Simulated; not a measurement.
# HfWC2 under changes of volume

One of the cells (11.386 Å³/atom); the others are scaled copies at fixed shape and fractional positions:

```
W Hf C
1.0
     1.58808    0.91688    5.21307
    -1.58808    0.91688    5.21307
     0.00000   -1.83376    5.21307
W Hf C
1 1 2
Direct
  0.50000 0.50000 0.50000
  0.00000 0.00000 0.00000
  0.75425 0.75425 0.75425
  0.24575 0.24575 0.24575
```

The cell comes from a database or a generator and needn't be the stable form of this composition.

| Property | Result |
| --- | --- |
| Program | unnamed code |
| Functional | LDA |
| Potentials or basis | built-in PAW |
| Cutoff | 420 eV (not typed: the program's choice for these potentials) |
| k mesh | 10 × 10 × 10 |
| Occupations | fermi-dirac, width 0.05 eV |
| Spin | no spin polarisation |

| volume (Å³/atom) | energy over the lowest point (meV/atom) | pressure (GPa) | largest force (eV/Å) |
| --- | --- | --- | --- |
| 10.703 | 2.23 | 5.2 | 0.043 |
| 10.930 | 0.00 | -2.0 | 0.004 |
| 11.158 | 7.49 | -8.4 | 0.031 |
| 11.386 | 23.71 | -14.2 | 0.064 |
| 11.614 | 47.74 | -19.5 | 0.093 |
| 11.841 | 78.80 | -24.1 | 0.119 |
| 12.069 | ? | ? | ? |

Question: What does the run at 12.069 Å³/atom give?

Answer: Energy over the lowest point 116.17 meV/atom; pressure -28.3 GPa; largest force 0.143 eV/Å.

Worked out: A Birch-Murnaghan fit of order 3 (a polynomial in V^(-2/3)) to the other rows has its minimum at 10.87 Å³/atom with B0 = V·E''(V) = 334 GPa and B' = 4.0 at fixed shape and positions, which overstates the stiffness. It gives 116.33 meV/atom at 12.069 Å³/atom, against the run's 116.17, and -dE/dV = -28.5 GPa, against -28.3.

Energies are extrapolated to zero smearing.

Caveats: the PAW data sets come from PBE, with cores solved anew for the run's functional, which leaves a small shift of forces and pressure.

Time and hardware: 7 timed runs behind this (LDA single point; inputs of 4 atoms) took 2.1 to 3.3 s of wall time each (median 2.7 s), on 2 threads of Intel Xeon 6975P-C (Granite Rapids). Launch command: `dft run input.yaml --threads 2 --pin off --max-ram 5632MiB --backend cpu --events-out ev --progress --plain --runs-dir out`. The hosts were shared, and the program was a development build.
